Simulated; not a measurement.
Runs of the program on HfB. Symmetry: Fm-3m, No. 225, cubic system. Conventional cell: a = 4.620 Å, b = 4.620 Å, c = 4.620 Å, α = 90.00°, β = 90.00°, γ = 90.00°. Around Hf (site symmetry m-3m) lie 6 B at 2.31 Å. B (site symmetry m-3m) has 6 Hf at 2.31 Å as nearest neighbours.

```tsv
task	level	cell	smearing	gap on the mesh (eV)	pressure (GPa)	relaxed volume (Å³/atom)
single point	PBE	as given	gaussian 0.027 eV	none	29.3	-
relaxation of cell and atoms	revPBE+D4	relaxed	fermi-dirac 0.05 eV	none	0.0	13.77
relaxation of cell and atoms	PBE+D3(BJ)	relaxed	fermi-dirac 0.05 eV	none	0.0	(a)
relaxation of cell and atoms	revPBE+D3(BJ)	relaxed	fermi-dirac 0.05 eV	none	0.0	13.68
relaxation of cell and atoms	PBE+D4	relaxed	fermi-dirac 0.05 eV	none	0.0	13.83
```

Alike in all rows: potentials or basis built-in PAW; no spin polarisation; k mesh 10 × 10 × 10; cutoff (eV) 420.

**Question.** Estimate the missing entries.

**Answer.** (a) 13.78.

Caveats: the plane-wave basis is chosen anew once the cell has moved, so the energies of steps on either side of that aren't comparable (some runs); pairwise dispersion overbinds metals, which lowers pressure and volume (some runs); the volume moved by +12 % from the deposited cell, more than functionals usually miss (some runs); the PAW data sets come from PBE, with cores solved anew for the run's functional, which leaves a small shift of forces and pressure (some runs); the pressure on the cell as given is tens of GPa (some runs); the volume moved by +11 % from the deposited cell, more than functionals usually miss (some runs).

A k mesh can miss the band edges, and the runs leave out spin-orbit coupling on Hf.

A gap of «none» marks a metal or a gap under the smearing width.

Wall times with 2 atoms in the input: PBE single point, 0.88 s; revPBE+D3(BJ) cell relaxation, 5.1 s; PBE+D3(BJ) cell relaxation, 5.4 s; PBE+D4 cell relaxation, 5.8 s; revPBE+D4 cell relaxation, 6.2 s. They ran on 2 threads of Arm Neoverse V2. Launch command: `dft run input.yaml --threads 2 --pin off --max-ram 5632MiB --backend cpu --events-out ev --progress --plain --runs-dir out`. This isn't a like-for-like benchmark. The hosts were shared with other jobs. The program was a development build.
